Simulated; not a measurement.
# RuH2 (triplet): one geometry, many settings at a displaced geometry (v2)

What do other methods and options give for RuH2 (triplet) at this geometry, and how long do they take?

Computed with an electronic-structure code, Gaussian basis. Level: the settings change from run to run.

22 further runs of the same task are left out: 8 that didn't finish, 14 set aside as unsound or not needed.

## (1) The geometry

The geometry is a PBE0/def2-TZVP stationary point (not a proven minimum) with its atoms shifted at random (size 0.100 Å). No spin-orbit coupling is included. Elements past krypton take def2 core potentials.

3 atoms, charge 0, spin multiplicity 3.

Atoms are counted from 1 here; the program's logs count them from 0.

Bond lengths: Ru1–H2 1.582 Å, Ru1–H3 1.579 Å. Angles: H2–Ru1–H3 75.4°.

## (2) HF/def2-TZVP

Input file in.yaml:

```yaml
crystal:
  periodic: [false, false, false]
  atoms:
    - {symbol: Ru, position_ang: [0.002475, 0.000153, -0.024334]}
    - {symbol: H, position_ang: [-0.162399, 0.958209, 1.224106]}
    - {symbol: H, position_ang: [-0.085779, -0.973579, 1.215926]}
basis:
  gaussian: {orbitals: def2-TZVP}
magnetization: {spin_polarized: true, initial_magnetization: 2}
hamiltonian: {xc: hf}
output: {forces: true, orbitals: {seedname: orbitals}}
```

Run with:

```sh
$ dft run in.yaml --threads 1 --pin off --events-out ev --progress --plain --max-ram 2393MiB
```

The program printed:

```text
Functional definition: HF
  name "HF"
  cite "Fock, Z. Phys. 61, 126 (1930) doi:10.1007/BF01340294"
  parent pbe
  exchange = exact_x
  correlation = 0
469 factors; integrals over basis functions are off by at most 8.5e-4 eV
mean field evaluation 1: about -2588.3902 eV, gradient 2.1e1 eV
mean field evaluation 2: about -2588.3937 eV, gradient 2.1e1 eV
mean field evaluation 4: about -2590.4439 eV, gradient 2.6e0 eV
mean field evaluation 8: about -2590.7393 eV, gradient 5.6e-1 eV
mean field evaluation 16: about -2590.7808 eV, gradient 2.4e-5 eV
mean field evaluation 32: about -2590.6663 eV, gradient 7.7e-1 eV
mean field evaluation 64: about -2590.4175 eV, gradient 2.6e-1 eV
mean field evaluation 96: about -2590.6272 eV, gradient 3.4e-1 eV
mean field evaluation 128: about -2590.6325 eV, gradient 2.5e-1 eV
mean field evaluation 160: about -2589.4929 eV, gradient 1.1e0 eV
mean field evaluation 192: about -2589.5742 eV, gradient 1.8e-1 eV
mean field evaluation 224: about -2590.6569 eV, gradient 2.4e-1 eV
mean field evaluation 256: about -2590.6544 eV, gradient 1.6e-1 eV
mean field evaluation 288: about -2589.5258 eV, gradient 9.0e-1 eV
mean field evaluation 320: about -2589.6057 eV, gradient 2.5e0 eV
mean field evaluation 352: about -2590.4402 eV, gradient 2.6e0 eV
mean field evaluation 384: about -2590.7808 eV, gradient 1.0e-5 eV
mean field evaluation 416: about -2584.3752 eV, gradient 1.2e1 eV
mean field -2590.78079939 eV, -95.2094382833 hartree, gradient 9.2e-6 eV, S^2 2.139079; 9 other end points of the search recorded, 0 dependent functions left out
the calculation of the forces begins
reference -2590.78079939 eV, -95.2094382833 hartree; 10, 8 occupied and 42, 44 virtual orbitals, 469 factors
Total energy: -2590.78079939 eV, -95.2094382833 hartree
Atom 0 at     0.002475     0.000153    -0.024334 Å, force     0.039805     0.029139    -0.401621 eV/Å
Atom 1 at    -0.162399     0.958209     1.224106 Å, force    -0.036313     0.443234     0.185612 eV/Å
Atom 2 at    -0.085779    -0.973579     1.215926 Å, force    -0.003492    -0.472373     0.216009 eV/Å
Dipole moment:     0.084860     0.004584    -0.834065 e Å
```

Run time: 12 s. Hardware: 1 thread of AMD EPYC, shared host.

From the report: ⟨S²⟩ of the determinant 2.139 (pure triplet: 2.00).

## (3) CCSD on ROHF/def2-SVP

Input file in.yaml:

```yaml
crystal:
  periodic: [false, false, false]
  atoms:
    - {symbol: Ru, position_ang: [0.002475, 0.000153, -0.024334]}
    - {symbol: H, position_ang: [-0.162399, 0.958209, 1.224106]}
    - {symbol: H, position_ang: [-0.085779, -0.973579, 1.215926]}
basis:
  gaussian: {orbitals: def2-SVP}
magnetization: {spin_polarized: false, initial_magnetization: 2}
correlation: {method: ccsd, electrons: outside_noble_gas}
output: {forces: true}
```

Launched as before.

The program printed:

```text
Functional definition: HF
  name "HF"
  cite "Fock, Z. Phys. 61, 126 (1930) doi:10.1007/BF01340294"
  parent pbe
  exchange = exact_x
  correlation = 0
434 factors; integrals over basis functions are off by at most 1.1e-3 eV
mean field evaluation 1: about -2587.7059 eV, gradient 2.5e1 eV
mean field evaluation 2: about -2587.7729 eV, gradient 2.5e1 eV
mean field evaluation 4: about -2589.6546 eV, gradient 3.9e0 eV
mean field evaluation 8: about -2589.8236 eV, gradient 7.7e-1 eV
mean field evaluation 16: about -2589.8653 eV, gradient 6.3e-4 eV
mean field evaluation 32: about -2589.8462 eV, gradient 4.0e-1 eV
mean field evaluation 64: about -2588.8589 eV, gradient 1.2e1 eV
mean field evaluation 96: about -2589.7165 eV, gradient 9.0e-1 eV
mean field evaluation 128: about -2589.5418 eV, gradient 7.6e-1 eV
mean field evaluation 160: about -2589.8638 eV, gradient 7.2e-2 eV
mean field evaluation 192: about -2589.5417 eV, gradient 1.5e0 eV
mean field evaluation 224: about -2589.6220 eV, gradient 3.5e-5 eV
mean field evaluation 256: about -2589.6214 eV, gradient 2.4e-1 eV
mean field evaluation 288: about -2589.7127 eV, gradient 4.0e-1 eV
mean field evaluation 320: about -2589.7288 eV, gradient 4.3e-3 eV
mean field evaluation 352: about -2587.1672 eV, gradient 2.7e0 eV
mean field evaluation 384: about -2586.7247 eV, gradient 5.3e-1 eV
mean field evaluation 416: about -2587.9548 eV, gradient 4.0e0 eV
mean field evaluation 448: about -2587.0353 eV, gradient 9.2e-3 eV
mean field evaluation 480: about -2586.1321 eV, gradient 7.2e-4 eV
mean field evaluation 512: about -2586.4855 eV, gradient 1.6e-1 eV
mean field evaluation 544: about -2586.0920 eV, gradient 1.1e-2 eV
mean field evaluation 576: about -2586.0853 eV, gradient 2.9e0 eV
mean field evaluation 608: about -2585.3134 eV, gradient 1.3e-3 eV
mean field evaluation 640: about -2586.2065 eV, gradient 1.0e0 eV
mean field evaluation 672: about -2585.7123 eV, gradient 1.0e0 eV
mean field evaluation 704: about -2584.8132 eV, gradient 1.3e1 eV
mean field evaluation 736: about -2589.5076 eV, gradient 8.3e-4 eV
mean field evaluation 768: about -2588.9978 eV, gradient 1.7e0 eV
mean field evaluation 800: about -2587.2700 eV, gradient 7.0e-2 eV
mean field evaluation 832: about -2586.4772 eV, gradient 3.2e-1 eV
mean field evaluation 864: about -2586.3728 eV, gradient 3.8e-3 eV
mean field evaluation 896: about -2586.1601 eV, gradient 7.5e-3 eV
mean field evaluation 928: about -2586.7586 eV, gradient 6.0e-2 eV
mean field evaluation 960: about -2586.7585 eV, gradient 5.9e-2 eV
mean field evaluation 992: about -2586.1321 eV, gradient 6.2e-3 eV
mean field evaluation 1024: about -2586.3659 eV, gradient 1.8e-1 eV
mean field evaluation 1056: about -2586.0920 eV, gradient 3.7e-3 eV
mean field evaluation 1088: about -2586.4871 eV, gradient 5.6e-4 eV
mean field evaluation 1120: about -2585.4969 eV, gradient 1.6e0 eV
mean field evaluation 1152: about -2586.0527 eV, gradient 1.1e0 eV
mean field evaluation 1184: about -2587.3347 eV, gradient 1.9e1 eV
mean field evaluation 1216: about -2589.8653 eV, gradient 1.9e-3 eV
mean field evaluation 1248: about -2587.0662 eV, gradient 1.4e1 eV
mean field evaluation 1280: about -2589.6408 eV, gradient 5.4e-1 eV
mean field -2589.86533789 eV, -95.1757956937 hartree, gradient 6.8e-6 eV, S^2 2.000000; 29 other end points of the search recorded, 0 dependent functions left out
mean field evaluation 1312: about -2590.0790 eV, gradient 5.2e-1 eV
mean field evaluation 1344: about -2590.0232 eV, gradient 3.0e-1 eV
mean field evaluation 1376: about -2587.8072 eV, gradient 6.7e0 eV
mean field evaluation 1408: about -2589.8945 eV, gradient 8.9e-1 eV
mean field evaluation 1440: about -2589.9263 eV, gradient 5.9e-1 eV
mean field evaluation 1472: about -2588.4079 eV, gradient 6.8e-1 eV
determinant -2589.86533789 eV, -95.1757956937 hartree, with singles and doubles -2595.93552202 eV, -95.3988708458 hartree
determinant -2589.72876350 eV, -95.1707766774 hartree, with singles and doubles -2595.78402855 eV, -95.3933035637 hartree
determinant -2589.62200426 eV, -95.1668533476 hartree, with singles and doubles -2595.69783012 eV, -95.3901358296 hartree
determinant -2589.50762174 eV, -95.1626498676 hartree, with singles and doubles -2595.58651849 eV, -95.3860452026 hartree
determinant -2588.71421129 eV, -95.1334925715 hartree, with singles and doubles -2595.00650300 eV, -95.3647300268 hartree
determinant -2587.27051491 eV, -95.0804377079 hartree, with singles and doubles -2592.99885744 eV, -95.2909504131 hartree
determinant -2587.03534334 eV, -95.0717953123 hartree, with singles and doubles -2592.83268729 eV, -95.2848437729 hartree
determinant -2586.75863950 eV, -95.0616266337 hartree, with singles and doubles -2592.33473457 eV, -95.2665443478 hartree
determinant -2586.68333358 eV, -95.0588591922 hartree, with singles and doubles -2592.29320520 eV, -95.2650181717 hartree
determinant -2586.48707090 eV, -95.0516466717 hartree, with singles and doubles -2592.11009532 eV, -95.2582890075 hartree
determinant -2586.47591552 eV, -95.0512367191 hartree, with singles and doubles -2592.13373441 eV, -95.2591577283 hartree
determinant -2586.37285410 eV, -95.0474492818 hartree, with singles and doubles -2592.00005616 eV, -95.2542451432 hartree
determinant -2586.36759229 eV, -95.0472559137 hartree, with singles and doubles -2591.82044413 eV, -95.2476445229 hartree
determinant -2589.86533789 eV, -95.1757956937 hartree, with singles and doubles -2595.94021607 eV, -95.3990433491 hartree
determinant -2589.72876350 eV, -95.1707766774 hartree, with singles and doubles -2595.78793072 eV, -95.3934469656 hartree
determinant -2589.62200426 eV, -95.1668533476 hartree, with singles and doubles -2595.70096442 eV, -95.3902510130 hartree
determinant -2589.50762174 eV, -95.1626498676 hartree, with singles and doubles -2595.58997745 eV, -95.3861723171 hartree
4 core orbitals not correlated: weight in the atoms' cores, before any rotation towards them, 0.999 or more for the frozen orbitals, at most 0.000 for the correlated occupied ones
reference -2589.86533789 eV, -95.1757956937 hartree; 6, 4 occupied and 31, 33 virtual orbitals, 434 factors
second order -5.60489567 eV of doubles, -0.03162852 eV of singles
cycle   1  -6.07487728 eV  change    9.0e-7 eV  update   5.5e-6
cycle   2  -6.07487628 eV  change    1.0e-6 eV  update   4.8e-6
cycle   3  -6.07487666 eV  change   -3.8e-7 eV  update   3.6e-6
cycle   4  -6.07487827 eV  change   -1.6e-6 eV  update   3.1e-6
cycle   5  -6.07487797 eV  change    3.1e-7 eV  update   2.5e-6
cycle   6  -6.07487637 eV  change    1.6e-6 eV  update   2.0e-6
cycle   7  -6.07487549 eV  change    8.8e-7 eV  update   1.5e-6
cycle   8  -6.07487680 eV  change   -1.3e-6 eV  update   7.3e-7
cycle   9  -6.07487735 eV  change   -5.6e-7 eV  update   4.0e-7
cycle  10  -6.07487754 eV  change   -1.9e-7 eV  update   2.2e-7
cycle  11  -6.07487738 eV  change    1.6e-7 eV  update   1.3e-7
the calculation of the forces begins
Total energy: -2595.94021527 eV, -95.3990433197 hartree
Atom 0 at     0.002475     0.000153    -0.024334 Å, force    -0.045269     0.023345     0.435012 eV/Å
Atom 1 at    -0.162399     0.958209     1.224106 Å, force     0.029479    -0.141041    -0.234855 eV/Å
Atom 2 at    -0.085779    -0.973579     1.215926 Å, force     0.015790     0.117696    -0.200156 eV/Å
Dipole moment:     0.068377     0.003808    -0.672102 e Å
```

It took 48 s on 1 thread of AMD EPYC, shared host.

From the report: correlation -6.0749 eV; T1 0.044; largest double amplitude 0.06.

## (4) BCCD(T) on ROHF/def2-SVP

in.yaml: that of step 3 with these lines changed.

```diff
@@ -9,3 +9,2 @@
 magnetization: {spin_polarized: false, initial_magnetization: 2}
-correlation: {method: ccsd, electrons: outside_noble_gas}
-output: {forces: true}
+correlation: {method: bccd_t, electrons: valence}
```

Launched as before.

The program printed:

```text
Functional definition: HF
  name "HF"
  cite "Fock, Z. Phys. 61, 126 (1930) doi:10.1007/BF01340294"
  parent pbe
  exchange = exact_x
  correlation = 0
434 factors; integrals over basis functions are off by at most 1.1e-3 eV
mean field evaluation 1: about -2587.7059 eV, gradient 2.5e1 eV
mean field evaluation 2: about -2587.7729 eV, gradient 2.5e1 eV
mean field evaluation 4: about -2589.6546 eV, gradient 3.9e0 eV
mean field evaluation 8: about -2589.8236 eV, gradient 7.7e-1 eV
mean field evaluation 16: about -2589.8653 eV, gradient 6.3e-4 eV
mean field evaluation 32: about -2589.8462 eV, gradient 4.0e-1 eV
mean field evaluation 64: about -2588.8589 eV, gradient 1.2e1 eV
mean field evaluation 96: about -2589.7165 eV, gradient 9.0e-1 eV
mean field evaluation 128: about -2589.5418 eV, gradient 7.6e-1 eV
mean field evaluation 160: about -2589.8638 eV, gradient 7.2e-2 eV
mean field evaluation 192: about -2589.5417 eV, gradient 1.5e0 eV
mean field evaluation 224: about -2589.6220 eV, gradient 3.5e-5 eV
mean field evaluation 256: about -2589.6214 eV, gradient 2.4e-1 eV
mean field evaluation 288: about -2589.7127 eV, gradient 4.0e-1 eV
mean field evaluation 320: about -2589.7288 eV, gradient 4.3e-3 eV
mean field evaluation 352: about -2587.1672 eV, gradient 2.7e0 eV
mean field evaluation 384: about -2586.7247 eV, gradient 5.3e-1 eV
mean field evaluation 416: about -2587.9548 eV, gradient 4.0e0 eV
mean field evaluation 448: about -2587.0353 eV, gradient 9.2e-3 eV
mean field evaluation 480: about -2586.1321 eV, gradient 7.2e-4 eV
mean field evaluation 512: about -2586.4855 eV, gradient 1.6e-1 eV
mean field evaluation 544: about -2586.0920 eV, gradient 1.1e-2 eV
mean field evaluation 576: about -2586.0853 eV, gradient 2.9e0 eV
mean field evaluation 608: about -2585.3134 eV, gradient 1.3e-3 eV
mean field evaluation 640: about -2586.2065 eV, gradient 1.0e0 eV
mean field evaluation 672: about -2585.7123 eV, gradient 1.0e0 eV
mean field evaluation 704: about -2584.8132 eV, gradient 1.3e1 eV
mean field evaluation 736: about -2589.5076 eV, gradient 8.3e-4 eV
mean field evaluation 768: about -2588.9978 eV, gradient 1.7e0 eV
mean field evaluation 800: about -2587.2700 eV, gradient 7.0e-2 eV
mean field evaluation 832: about -2586.4772 eV, gradient 3.2e-1 eV
mean field evaluation 864: about -2586.3728 eV, gradient 3.8e-3 eV
mean field evaluation 896: about -2586.1601 eV, gradient 7.5e-3 eV
mean field evaluation 928: about -2586.7586 eV, gradient 6.0e-2 eV
mean field evaluation 960: about -2586.7585 eV, gradient 5.9e-2 eV
mean field evaluation 992: about -2586.1321 eV, gradient 6.2e-3 eV
mean field evaluation 1024: about -2586.3659 eV, gradient 1.8e-1 eV
mean field evaluation 1056: about -2586.0920 eV, gradient 3.7e-3 eV
mean field evaluation 1088: about -2586.4871 eV, gradient 5.6e-4 eV
mean field evaluation 1120: about -2585.4969 eV, gradient 1.6e0 eV
mean field evaluation 1152: about -2586.0527 eV, gradient 1.1e0 eV
mean field evaluation 1184: about -2587.3347 eV, gradient 1.9e1 eV
mean field evaluation 1216: about -2589.8653 eV, gradient 1.9e-3 eV
mean field evaluation 1248: about -2587.0662 eV, gradient 1.4e1 eV
mean field evaluation 1280: about -2589.6408 eV, gradient 5.4e-1 eV
mean field -2589.86533789 eV, -95.1757956937 hartree, gradient 6.8e-6 eV, S^2 2.000000; 29 other end points of the search recorded, 0 dependent functions left out
mean field evaluation 1312: about -2590.0790 eV, gradient 5.2e-1 eV
mean field evaluation 1344: about -2590.0232 eV, gradient 3.0e-1 eV
mean field evaluation 1376: about -2587.8072 eV, gradient 6.7e0 eV
mean field evaluation 1408: about -2589.8945 eV, gradient 8.9e-1 eV
mean field evaluation 1440: about -2589.9263 eV, gradient 5.9e-1 eV
mean field evaluation 1472: about -2588.4079 eV, gradient 6.8e-1 eV
determinant -2589.86533789 eV, -95.1757956937 hartree, with singles and doubles -2599.86143251 eV, -95.5431453952 hartree
determinant -2589.72876350 eV, -95.1707766774 hartree, with singles and doubles -2599.71750341 eV, -95.5378560986 hartree
determinant -2589.62200426 eV, -95.1668533476 hartree, with singles and doubles -2599.64878245 eV, -95.5353306497 hartree
determinant -2589.50762174 eV, -95.1626498676 hartree, with singles and doubles -2599.51074508 eV, -95.5302578701 hartree
determinant -2588.71421129 eV, -95.1334925715 hartree, with singles and doubles -2598.97900306 eV, -95.5107167112 hartree
determinant -2587.27051491 eV, -95.0804377079 hartree, with singles and doubles -2596.92596927 eV, -95.4352691109 hartree
determinant -2587.03534334 eV, -95.0717953123 hartree, with singles and doubles -2596.77915134 eV, -95.4298736518 hartree
determinant -2586.75863950 eV, -95.0616266337 hartree, with singles and doubles -2596.32647755 eV, -95.4132381967 hartree
determinant -2586.68333358 eV, -95.0588591922 hartree, with singles and doubles -2596.29534749 eV, -95.4120941880 hartree
determinant -2586.48707090 eV, -95.0516466717 hartree, with singles and doubles -2596.12579922 eV, -95.4058634042 hartree
determinant -2586.47591552 eV, -95.0512367191 hartree, with singles and doubles -2596.10050194 eV, -95.4049337461 hartree
determinant -2586.37285410 eV, -95.0474492818 hartree, with singles and doubles -2596.02624366 eV, -95.4022048047 hartree
determinant -2586.36759229 eV, -95.0472559137 hartree, with singles and doubles -2595.83524838 eV, -95.3951858578 hartree
determinant -2589.86533789 eV, -95.1757956937 hartree, with singles and doubles -2599.86774387 eV, -95.5433773335 hartree
determinant -2589.72876350 eV, -95.1707766774 hartree, with singles and doubles -2599.72416822 eV, -95.5381010256 hartree
determinant -2589.62200426 eV, -95.1668533476 hartree, with singles and doubles -2599.65641585 eV, -95.5356111722 hartree
determinant -2589.50762174 eV, -95.1626498676 hartree, with singles and doubles -2599.51594864 eV, -95.5304490972 hartree
mean field evaluation 1504: about -2589.8653 eV, gradient 1.1e-2 eV
reference -2589.86533789 eV, -95.1757956937 hartree; 10, 8 occupied and 31, 33 virtual orbitals, 434 factors
second order -9.77899312 eV of doubles, -0.10557605 eV of singles
cycle   1  -9.94847124 eV  change    5.4e-2 eV  update   1.4e-2
cycle   2  -9.96639344 eV  change   -1.8e-2 eV  update   4.8e-3
cycle   3  -9.96492614 eV  change    1.5e-3 eV  update   3.1e-3
cycle   4  -9.96176887 eV  change    3.2e-3 eV  update   1.9e-3
cycle   5  -9.96233034 eV  change   -5.6e-4 eV  update   9.2e-4
cycle   6  -9.96233455 eV  change   -4.2e-6 eV  update   3.6e-4
cycle   7  -9.96215616 eV  change    1.8e-4 eV  update   1.6e-4
cycle   8  -9.96217276 eV  change   -1.7e-5 eV  update   1.1e-4
cycle   9  -9.96216775 eV  change    5.0e-6 eV  update   8.1e-5
cycle  10  -9.96214878 eV  change    1.9e-5 eV  update   6.5e-5
cycle  11  -9.96214280 eV  change    6.0e-6 eV  update   5.2e-5
cycle  12  -9.96212576 eV  change    1.7e-5 eV  update   3.9e-5
cycle  13  -9.96213466 eV  change   -8.9e-6 eV  update   2.2e-5
cycle  14  -9.96213326 eV  change    1.4e-6 eV  update   1.1e-5
perturbative correction -0.37985152 eV, -0.0139592861 hartree
Total energy: -2600.20732267 eV, -95.5558566243 hartree
```

Wall time 73 s (1 thread of AMD EPYC, shared host).

From the report: correlation -10.3420 eV; largest double amplitude 0.06.

## (5) All runs side by side

```
                   level         correlated  functions  energy (eV)  time
            HF/def2-TZVP                            52   -2590.7808  12 s
   CCSD on ROHF/def2-SVP  outside noble gas         41   -2595.9402  48 s
BCCD(T) on ROHF/def2-SVP            valence         41   -2600.2073  73 s
```

## (6) Outcome

| quantity | value |
| --- | --- |
| runs | 3 |
| quickest | HF/def2-TZVP, 12 s |
| slowest | BCCD(T) on ROHF/def2-SVP, 73 s |

**Reading.** Total energies in different bases, with other cores or another treatment of relativity can't be set against each other. BCCD(T) on ROHF/def2-SVP took 6 times as long as HF/def2-TZVP; the jobs differ in more than the method.
